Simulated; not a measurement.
**Sr3Sn13Ir4: from the listed structure to its properties**

This session takes Sr3Sn13Ir4 and sets out to find the equilibrium cell and compute bands, density of states and charges.

Computed with an electronic-structure code (DFT LDA, scalar-relativistic, plane waves, PAW, unless a step's input says otherwise).

**What was measured.**

From “Electronic and atomic structures of the Sr3Ir4Sn13 single crystal: A possible charge density wave material”, 2017, pmc:5247704, for a bulk crystal of Sr3Sn13Ir4: lattice constant a 9.7968 Å.

How close the calculation comes is told below.

## 1. The system as given

It takes space group Pm-3n (No. 223, cubic). Conventional cell: a = 9.880 Å, b = 9.880 Å, c = 9.880 Å, α = 90.00°, β = 90.00°, γ = 90.00°. Around Sr (site symmetry -4m2) lie 12 Sn at 3.47 to 3.51 Å and 4 Ir at 3.49 Å. Around Sn (site symmetry m-3) lie 12 Sn at 3.32 Å. Around Sn (site symmetry m) lie 2 Ir at 2.70 Å and 8 Sn at 3.01 to 3.62 Å and 3 Sr at 3.47 to 3.51 Å. Around Ir (site symmetry 32) lie 6 Sn at 2.70 Å and 3 Sr at 3.49 Å.

As a file:

```
Sr Sn Ir
1.0
     9.88012    0.00000    0.00000
     0.00000    9.88012    0.00000
     0.00000    0.00000    9.88012
Sr Sn Ir
6 26 8
Direct
  0.00000 0.50000 0.25000
  0.50000 0.75000 0.00000
  0.25000 0.00000 0.50000
  0.00000 0.50000 0.75000
  0.50000 0.25000 0.00000
  0.75000 0.00000 0.50000
  0.00000 0.00000 0.00000
  0.50000 0.50000 0.50000
  0.15234 0.70098 0.00000
  0.29902 0.00000 0.15234
  0.00000 0.84766 0.29902
  0.84766 0.29902 0.00000
  0.70098 0.00000 0.84766
  0.00000 0.15234 0.70098
  0.15234 0.29902 0.00000
  0.29902 0.00000 0.84766
  0.84766 0.70098 0.00000
  0.70098 0.00000 0.15234
  0.00000 0.15234 0.29902
  0.00000 0.84766 0.70098
  0.65234 0.50000 0.20098
  0.79902 0.65234 0.50000
  0.50000 0.79902 0.34766
  0.34766 0.50000 0.79902
  0.20098 0.34766 0.50000
  0.50000 0.20098 0.65234
  0.65234 0.50000 0.79902
  0.79902 0.34766 0.50000
  0.34766 0.50000 0.20098
  0.20098 0.65234 0.50000
  0.50000 0.79902 0.65234
  0.50000 0.20098 0.34766
  0.25000 0.75000 0.25000
  0.75000 0.25000 0.75000
  0.25000 0.25000 0.75000
  0.75000 0.75000 0.25000
  0.75000 0.25000 0.25000
  0.25000 0.75000 0.75000
  0.75000 0.75000 0.75000
  0.25000 0.25000 0.25000
```

The structure comes from the Materials Project (structure only).

## 2. A first look at the start

File input.yaml:

```yaml
crystal:
  lattice:
    - [9.8801163634, 0.0, 0.0]
    - [0.0, 9.8801163634, 0.0]
    - [0.0, 0.0, 9.8801163634]
  atoms:
    - { symbol: Sr, position: [0.0, 0.5, 0.25] }
    - { symbol: Sr, position: [0.5, 0.75, 0.0] }
    - { symbol: Sr, position: [0.25, 0.0, 0.5] }
    - { symbol: Sr, position: [0.0, 0.5, 0.75] }
    - { symbol: Sr, position: [0.5, 0.25, 0.0] }
    - { symbol: Sr, position: [0.75, 0.0, 0.5] }
    - { symbol: Sn, position: [0.0, 0.0, 0.0] }
    - { symbol: Sn, position: [0.5, 0.5, 0.5] }
    - { symbol: Sn, position: [0.1523431, 0.70097862, 0.0] }
    - { symbol: Sn, position: [0.29902138, 0.0, 0.1523431] }
    - { symbol: Sn, position: [0.0, 0.8476569, 0.29902138] }
    - { symbol: Sn, position: [0.8476569, 0.29902138, 0.0] }
    - { symbol: Sn, position: [0.70097862, 0.0, 0.8476569] }
    - { symbol: Sn, position: [0.0, 0.1523431, 0.70097862] }
    - { symbol: Sn, position: [0.1523431, 0.29902138, 0.0] }
    - { symbol: Sn, position: [0.29902138, 0.0, 0.8476569] }
    - { symbol: Sn, position: [0.8476569, 0.70097862, 0.0] }
    - { symbol: Sn, position: [0.70097862, 0.0, 0.1523431] }
    - { symbol: Sn, position: [0.0, 0.1523431, 0.29902138] }
    - { symbol: Sn, position: [0.0, 0.8476569, 0.70097862] }
    - { symbol: Sn, position: [0.6523431, 0.5, 0.20097862] }
    - { symbol: Sn, position: [0.79902138, 0.6523431, 0.5] }
    - { symbol: Sn, position: [0.5, 0.79902138, 0.3476569] }
    - { symbol: Sn, position: [0.3476569, 0.5, 0.79902138] }
    - { symbol: Sn, position: [0.20097862, 0.3476569, 0.5] }
    - { symbol: Sn, position: [0.5, 0.20097862, 0.6523431] }
    - { symbol: Sn, position: [0.6523431, 0.5, 0.79902138] }
    - { symbol: Sn, position: [0.79902138, 0.3476569, 0.5] }
    - { symbol: Sn, position: [0.3476569, 0.5, 0.20097862] }
    - { symbol: Sn, position: [0.20097862, 0.6523431, 0.5] }
    - { symbol: Sn, position: [0.5, 0.79902138, 0.6523431] }
    - { symbol: Sn, position: [0.5, 0.20097862, 0.3476569] }
    - { symbol: Ir, position: [0.25, 0.75, 0.25] }
    - { symbol: Ir, position: [0.75, 0.25, 0.75] }
    - { symbol: Ir, position: [0.25, 0.25, 0.75] }
    - { symbol: Ir, position: [0.75, 0.75, 0.25] }
    - { symbol: Ir, position: [0.75, 0.25, 0.25] }
    - { symbol: Ir, position: [0.25, 0.75, 0.75] }
    - { symbol: Ir, position: [0.75, 0.75, 0.75] }
    - { symbol: Ir, position: [0.25, 0.25, 0.25] }
basis:
  ecutwfc: 420
kpoints:
  mp_grid: { grid: [2, 2, 2] }
hamiltonian:
  xc: lda
scf:
  occupations: { method: gaussian, width: 0.1 }
output:
  forces: true
  stress: true
  eigenvalues: true
```

On the command line:

```sh
$ dft run input.yaml --threads 8 --pin off --max-ram 22528MiB --backend cpu --events-out ev --progress --plain --runs-dir out
```

Output, cut to the lines that bear on the results:

```text
[...]
SCF converged after 8 iterations
Free energy (F): -266860.418773 eV
[...]
E sigma→0 (E₀):  -266860.379171 eV
Entropy (-TS):   -0.079205 eV (-1.980 meV/atom)
Fermi energy:    12.457396 eV
[...]
--- Forces (eV/Å), atoms counted from 1 ---
  atom   1  Sr     0.00000000    -0.00000000    -0.00000000
  atom   2  Sr     0.00000000    -0.00000000    -0.00000000
  atom   3  Sr     0.00000000     0.00000000     0.00000000
  atom   4  Sr     0.00000000    -0.00000000    -0.00000000
  atom   5  Sr    -0.00000000    -0.00000000     0.00000000
  atom   6  Sr     0.00000000     0.00000000     0.00000000
  atom   7  Sn     0.00000000    -0.00000000     0.00000000
  atom   8  Sn     0.00000000    -0.00000000     0.00000000
[...]
--- Stress (GPa, compression-positive) ---
       -4.280922       0.000000       0.000000
       -0.000000      -4.280922      -0.000000
        0.000000      -0.000000      -4.280922
  P = ⅓ Tr σ = -4.2809 GPa (-42.809 kbar)
--- Band table (eV) ---
[...]
```


Read-out: pressure -4.3 GPa, largest force 0.10 eV/Å, gap on this mesh none (metal). The gap decides the next run's mesh: 4×4×4 points.

(Part 1 of 3 ends here.)

Wall times with 40 atoms in the input: LDA single point (2 runs), 14 s to 4.3 min each; LDA cell relaxation, 4.3 min. They ran on 8 threads of Intel Xeon Platinum 8375C (Ice Lake). This isn't a like-for-like benchmark. The hosts were shared, and the program was a development build.
